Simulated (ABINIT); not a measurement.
# InAg (Pm-3m) in ABINIT: equation of state

How stiff is InAg in PBEsol, and what volume does it want? The cell is scaled to several volumes.

Everything below comes from runs of ABINIT 10.8.3 (patched build). Logs are shortened: lines on timing, memory, paths and dates and some standing lists are left out, and cuts for length are marked. The log counts tension as positive stress, the text compression.

## 1. Starting point

Symmetry: Pm-3m, No. 221, cubic system. Conventional cell: a = 3.465 Å, b = 3.465 Å, c = 3.465 Å, α = 90.00°, β = 90.00°, γ = 90.00°. Around In (site symmetry m-3m) lie 8 Ag at 3.00 Å. Around Ag (site symmetry m-3m) lie 8 In at 3.00 Å.

The cell comes from a database or a generator and needn't be the stable form of this composition.

## 2. Equation of state, PBEsol

Contents of run.abi:

```
ndtset 7
getwfk -1
scalecart1 3*0.9795861087
scalecart2 3*0.9864848297
scalecart3 3*0.9932883884
scalecart4 3*1.0000000000
scalecart5 3*1.0066227096
scalecart6 3*1.0131594038
scalecart7 3*1.0196128224

pp_dirpath "./"
pseudos "In.upf, Ag.upf"

acell 3.46478866 3.46478866 3.46478866 Angstrom
rprim
     1.0000000000     0.0000000000     0.0000000000
     0.0000000000     1.0000000000     0.0000000000
     0.0000000000     0.0000000000     1.0000000000
ntypat 2
znucl 49 47
natom 2
typat 1 2
xred
     0.5000000000     0.5000000000     0.5000000000
     0.0000000000     0.0000000000     0.0000000000

ecut 41.0

kptopt 1
ngkpt 8 8 8
nshiftk 1
shiftk 0.0 0.0 0.0

ixc -116133

nband 20
occopt 3
tsmear 0.00183747

nstep 100
tolvrs 1.0e-10

iomode 3
prtwf 1
prtden 0
prteig 0
prtebands 0
```

Potentials or basis: PseudoDojo NC SR PBEsol v0.4.1 standard.

Run with:

```
abinit run.abi > log 2>&1
```

run.abo:

```text
.Version 10.8.3 of ABINIT
 DATASET    1 : space group Pm -3 m (#221); Bravais cP (primitive cubic)
================================================================================
 Values of the parameters that define the memory need for DATASET  1.
     intxc =       0    ionmov =       0      iscf =       7    lmnmax =       6
     lnmax =       6     mgfft =      40  mpssoang =       3    mqgrid =    3001
     natom =       2  nloc_mem =       1    nspden =       1   nspinor =       1
    nsppol =       1      nsym =      48    n1xccc =    2501    ntypat =       2
    occopt =       3   xclevel =       2
       mpw =        3330          nfft =       64000          nkpt =          35
================================================================================
================================================================================
[... 61 lines left out ...]
 DATASET    7 : space group Pm -3 m (#221); Bravais cP (primitive cubic)
================================================================================
 Values of the parameters that define the memory need for DATASET  7.
     intxc =       0    ionmov =       0      iscf =       7    lmnmax =       6
     lnmax =       6     mgfft =      40  mpssoang =       3    mqgrid =    3001
     natom =       2  nloc_mem =       1    nspden =       1   nspinor =       1
    nsppol =       1      nsym =      48    n1xccc =    2501    ntypat =       2
    occopt =       3   xclevel =       2
       mpw =        3783          nfft =       64000          nkpt =          35
================================================================================
================================================================================

--------------------------------------------------------------------------------
------------- Echo of variables that govern the present computation ------------
--------------------------------------------------------------------------------
 -outvars: echo values of preprocessed input variables --------
            acell      6.5475016516E+00  6.5475016516E+00  6.5475016516E+00 Bohr
              amu      1.14820000E+02  1.07868200E+02
             ecut      4.10000000E+01 Hartree
           getwfk          -1
              ixc     -116133
           jdtset        1    2    3    4    5    6    7
         kptrlatt        8    0    0      0    8    0      0    0    8
          kptrlen1     5.13107333E+01
          kptrlen2     5.16720884E+01
          kptrlen3     5.20284589E+01
          kptrlen4     5.23800132E+01
          kptrlen5     5.27269108E+01
          kptrlen6     5.30693030E+01
          kptrlen7     5.34073331E+01
            natom           2
            nband          20
           ndtset           7
            ngfft          40      40      40
             nkpt          35
            nstep         100
             nsym          48
           ntypat           2
           occopt           3
           prtden           0
        prtebands           0
           prteig           0
            rprim1     9.7958610870E-01  0.0000000000E+00  0.0000000000E+00
                       0.0000000000E+00  9.7958610870E-01  0.0000000000E+00
                       0.0000000000E+00  0.0000000000E+00  9.7958610870E-01
            rprim2     9.8648482970E-01  0.0000000000E+00  0.0000000000E+00
                       0.0000000000E+00  9.8648482970E-01  0.0000000000E+00
                       0.0000000000E+00  0.0000000000E+00  9.8648482970E-01
            rprim3     9.9328838840E-01  0.0000000000E+00  0.0000000000E+00
                       0.0000000000E+00  9.9328838840E-01  0.0000000000E+00
                       0.0000000000E+00  0.0000000000E+00  9.9328838840E-01
            rprim4     1.0000000000E+00  0.0000000000E+00  0.0000000000E+00
                       0.0000000000E+00  1.0000000000E+00  0.0000000000E+00
                       0.0000000000E+00  0.0000000000E+00  1.0000000000E+00
            rprim5     1.0066227096E+00  0.0000000000E+00  0.0000000000E+00
                       0.0000000000E+00  1.0066227096E+00  0.0000000000E+00
                       0.0000000000E+00  0.0000000000E+00  1.0066227096E+00
            rprim6     1.0131594038E+00  0.0000000000E+00  0.0000000000E+00
                       0.0000000000E+00  1.0131594038E+00  0.0000000000E+00
                       0.0000000000E+00  0.0000000000E+00  1.0131594038E+00
            rprim7     1.0196128224E+00  0.0000000000E+00  0.0000000000E+00
                       0.0000000000E+00  1.0196128224E+00  0.0000000000E+00
                       0.0000000000E+00  0.0000000000E+00  1.0196128224E+00
          spgroup         221
           tolvrs      1.00000000E-10
           tsmear      1.83747000E-03 Hartree
            typat      1  2
           xangst1     1.6970294205E+00  1.6970294205E+00  1.6970294205E+00
                       0.0000000000E+00  0.0000000000E+00  0.0000000000E+00
           xangst2     1.7089807256E+00  1.7089807256E+00  1.7089807256E+00
                       0.0000000000E+00  0.0000000000E+00  0.0000000000E+00
           xangst3     1.7207671721E+00  1.7207671721E+00  1.7207671721E+00
                       0.0000000000E+00  0.0000000000E+00  0.0000000000E+00
           xangst4     1.7323943300E+00  1.7323943300E+00  1.7323943300E+00
                       0.0000000000E+00  0.0000000000E+00  0.0000000000E+00
           xangst5     1.7438674746E+00  1.7438674746E+00  1.7438674746E+00
                       0.0000000000E+00  0.0000000000E+00  0.0000000000E+00
           xangst6     1.7551916065E+00  1.7551916065E+00  1.7551916065E+00
                       0.0000000000E+00  0.0000000000E+00  0.0000000000E+00
           xangst7     1.7663714723E+00  1.7663714723E+00  1.7663714723E+00
                       0.0000000000E+00  0.0000000000E+00  0.0000000000E+00
            xcart1     3.2069208323E+00  3.2069208323E+00  3.2069208323E+00
                       0.0000000000E+00  0.0000000000E+00  0.0000000000E+00
            xcart2     3.2295055258E+00  3.2295055258E+00  3.2295055258E+00
                       0.0000000000E+00  0.0000000000E+00  0.0000000000E+00
            xcart3     3.2517786818E+00  3.2517786818E+00  3.2517786818E+00
                       0.0000000000E+00  0.0000000000E+00  0.0000000000E+00
            xcart4     3.2737508258E+00  3.2737508258E+00  3.2737508258E+00
                       0.0000000000E+00  0.0000000000E+00  0.0000000000E+00
            xcart5     3.2954319268E+00  3.2954319268E+00  3.2954319268E+00
                       0.0000000000E+00  0.0000000000E+00  0.0000000000E+00
            xcart6     3.3168314348E+00  3.3168314348E+00  3.3168314348E+00
                       0.0000000000E+00  0.0000000000E+00  0.0000000000E+00
            xcart7     3.3379583193E+00  3.3379583193E+00  3.3379583193E+00
                       0.0000000000E+00  0.0000000000E+00  0.0000000000E+00
             xred      5.0000000000E-01  5.0000000000E-01  5.0000000000E-01
                       0.0000000000E+00  0.0000000000E+00  0.0000000000E+00
            znucl       49.00000   47.00000

================================================================================

 chkinp: Checking input parameters for consistency, jdtset=   1.

 chkinp: Checking input parameters for consistency, jdtset=   2.

 chkinp: Checking input parameters for consistency, jdtset=   3.

 chkinp: Checking input parameters for consistency, jdtset=   4.
[... 18 lines left out ...]
 Real(R)+Recip(G) space primitive vectors, cartesian coordinates (Bohr,Bohr^-1):
 R(1)=  6.4138417  0.0000000  0.0000000  G(1)=  0.1559128  0.0000000  0.0000000
 R(2)=  0.0000000  6.4138417  0.0000000  G(2)=  0.0000000  0.1559128  0.0000000
 R(3)=  0.0000000  0.0000000  6.4138417  G(3)=  0.0000000  0.0000000  0.1559128
 Unit cell volume ucvol=  2.6384854E+02 bohr^3
 Angles (23,13,12)=  9.00000000E+01  9.00000000E+01  9.00000000E+01 degrees

 getcut: wavevector=  0.0000  0.0000  0.0000  ngfft=  40  40  40
         ecut(hartree)=     41.000   => boxcut(ratio)=   2.16364

--- Pseudopotential description ------------------------------------------------
- pspini: atom type   1  psp file is ./In.upf
12 -116133 2 -1 1940                          pspcod,pspxc,lmax,lloc,mmax
     nproj     2     2     2

- pspini: atom type   2  psp file is ./Ag.upf
12 -116133 2 -1 1538                          pspcod,pspxc,lmax,lloc,mmax
     nproj     2     2     2

   1.69042102E+03                                ecore*ucvol(ha*bohr**3)
--------------------------------------------------------------------------------

================================================================================

--- !BeginCycle
iteration_state: {dtset: 1, }
solver: {iscf: 7, nstep: 100, nline: 4, wfoptalg: 0, }
tolerances: {tolvrs: 1.00E-10, }
...

     iter   Etot(hartree)      deltaE(h)  residm     vres2
 ETOT  1  -220.35621860828    -2.204E+02 3.811E-01 1.074E+03
 ETOT  2  -220.79952219316    -4.433E-01 2.509E-02 2.189E+03
 ETOT  3  -221.16611939030    -3.666E-01 1.253E-02 1.785E+02
 ETOT  4  -221.18318237246    -1.706E-02 1.093E-02 6.261E+01
 ETOT  5  -221.19288552211    -9.703E-03 1.296E-02 4.878E-02
 ETOT  6  -221.19289574677    -1.022E-05 6.121E-03 3.555E-05
 ETOT  7  -221.19289576111    -1.434E-08 2.576E-03 2.434E-04
 ETOT  8  -221.19289577382    -1.271E-08 1.513E-03 1.406E-04
 ETOT  9  -221.19289579511    -2.129E-08 1.719E-03 8.883E-07
 ETOT 10  -221.19289579528    -1.684E-10 7.249E-04 8.112E-09
 ETOT 11  -221.19289579527     8.299E-12 1.410E-03 4.291E-12
[... 1009 lines left out ...]
 Cartesian components of stress tensor (hartree/bohr^3)
  sigma(1 1)=  1.82722722E-04  sigma(3 2)=  0.00000000E+00
  sigma(2 2)=  1.82722722E-04  sigma(3 1)=  0.00000000E+00
  sigma(3 3)=  1.82722722E-04  sigma(2 1)=  0.00000000E+00

-Cartesian components of stress tensor (GPa)         [Pressure= -5.3759E+00 GPa]
- sigma(1 1)=  5.37588808E+00  sigma(3 2)=  0.00000000E+00
- sigma(2 2)=  5.37588808E+00  sigma(3 1)=  0.00000000E+00
- sigma(3 3)=  5.37588808E+00  sigma(2 1)=  0.00000000E+00

== END DATASET(S) ==============================================================
================================================================================

 -outvars: echo values of variables after computation  --------
            acell      6.5475016516E+00  6.5475016516E+00  6.5475016516E+00 Bohr
           etotal1    -2.2119289580E+02
           etotal2    -2.2119310336E+02
           etotal3    -2.2119300728E+02
           etotal4    -2.2119265097E+02
           etotal5    -2.2119207180E+02
           etotal6    -2.2119130121E+02
           etotal7    -2.2119036559E+02
            fcart1    -0.0000000000E+00 -0.0000000000E+00 -0.0000000000E+00
                      -0.0000000000E+00 -0.0000000000E+00 -0.0000000000E+00
            fcart2    -0.0000000000E+00 -0.0000000000E+00 -0.0000000000E+00
                      -0.0000000000E+00 -0.0000000000E+00 -0.0000000000E+00
            fcart3    -0.0000000000E+00 -0.0000000000E+00 -0.0000000000E+00
                      -0.0000000000E+00 -0.0000000000E+00 -0.0000000000E+00
            fcart4    -0.0000000000E+00 -0.0000000000E+00 -0.0000000000E+00
                      -0.0000000000E+00 -0.0000000000E+00 -0.0000000000E+00
            fcart5    -0.0000000000E+00 -0.0000000000E+00 -0.0000000000E+00
                      -0.0000000000E+00 -0.0000000000E+00 -0.0000000000E+00
            fcart6    -0.0000000000E+00 -0.0000000000E+00 -0.0000000000E+00
                      -0.0000000000E+00 -0.0000000000E+00 -0.0000000000E+00
            fcart7    -0.0000000000E+00 -0.0000000000E+00 -0.0000000000E+00
                      -0.0000000000E+00 -0.0000000000E+00 -0.0000000000E+00
            rprim1     9.7958610870E-01  0.0000000000E+00  0.0000000000E+00
[... 30 lines left out ...]
           strten6     1.5534865818E-04  1.5534865818E-04  1.5534865818E-04
                       0.0000000000E+00  0.0000000000E+00  0.0000000000E+00
           strten7     1.8272272188E-04  1.8272272188E-04  1.8272272188E-04
                       0.0000000000E+00  0.0000000000E+00  0.0000000000E+00
           xangst1     1.6970294205E+00  1.6970294205E+00  1.6970294205E+00
                       0.0000000000E+00  0.0000000000E+00  0.0000000000E+00
           xangst2     1.7089807256E+00  1.7089807256E+00  1.7089807256E+00
                       0.0000000000E+00  0.0000000000E+00  0.0000000000E+00
           xangst3     1.7207671721E+00  1.7207671721E+00  1.7207671721E+00
                       0.0000000000E+00  0.0000000000E+00  0.0000000000E+00
           xangst4     1.7323943300E+00  1.7323943300E+00  1.7323943300E+00
                       0.0000000000E+00  0.0000000000E+00  0.0000000000E+00
           xangst5     1.7438674746E+00  1.7438674746E+00  1.7438674746E+00
                       0.0000000000E+00  0.0000000000E+00  0.0000000000E+00
           xangst6     1.7551916065E+00  1.7551916065E+00  1.7551916065E+00
                       0.0000000000E+00  0.0000000000E+00  0.0000000000E+00
           xangst7     1.7663714723E+00  1.7663714723E+00  1.7663714723E+00
                       0.0000000000E+00  0.0000000000E+00  0.0000000000E+00
             xred      5.0000000000E-01  5.0000000000E-01  5.0000000000E-01
                       0.0000000000E+00  0.0000000000E+00  0.0000000000E+00
 Calculation completed.
```

Wall time 8 min (1 thread of Arm Neoverse V1, shared host); peak memory 0.14 GiB.

What came out:

- Equilibrium volume: 20.03 Å³/atom
- Bulk modulus: 74 GPa
- Pressure derivative of the bulk modulus: 6.2

Energy against volume, from the lowest point:
| volume (Å³/atom) | energy (meV/atom) |
| --- | --- |
| 19.549 | 2.82 |
| 19.965 | 0.00 |
| 20.381 | 1.31 |
| 20.797 | 6.16 |
| 21.213 | 14.04 |
| 21.629 | 24.52 |
| 22.045 | 37.25 |

Caveat: pressures at fixed basis lie under the slope of the energies.
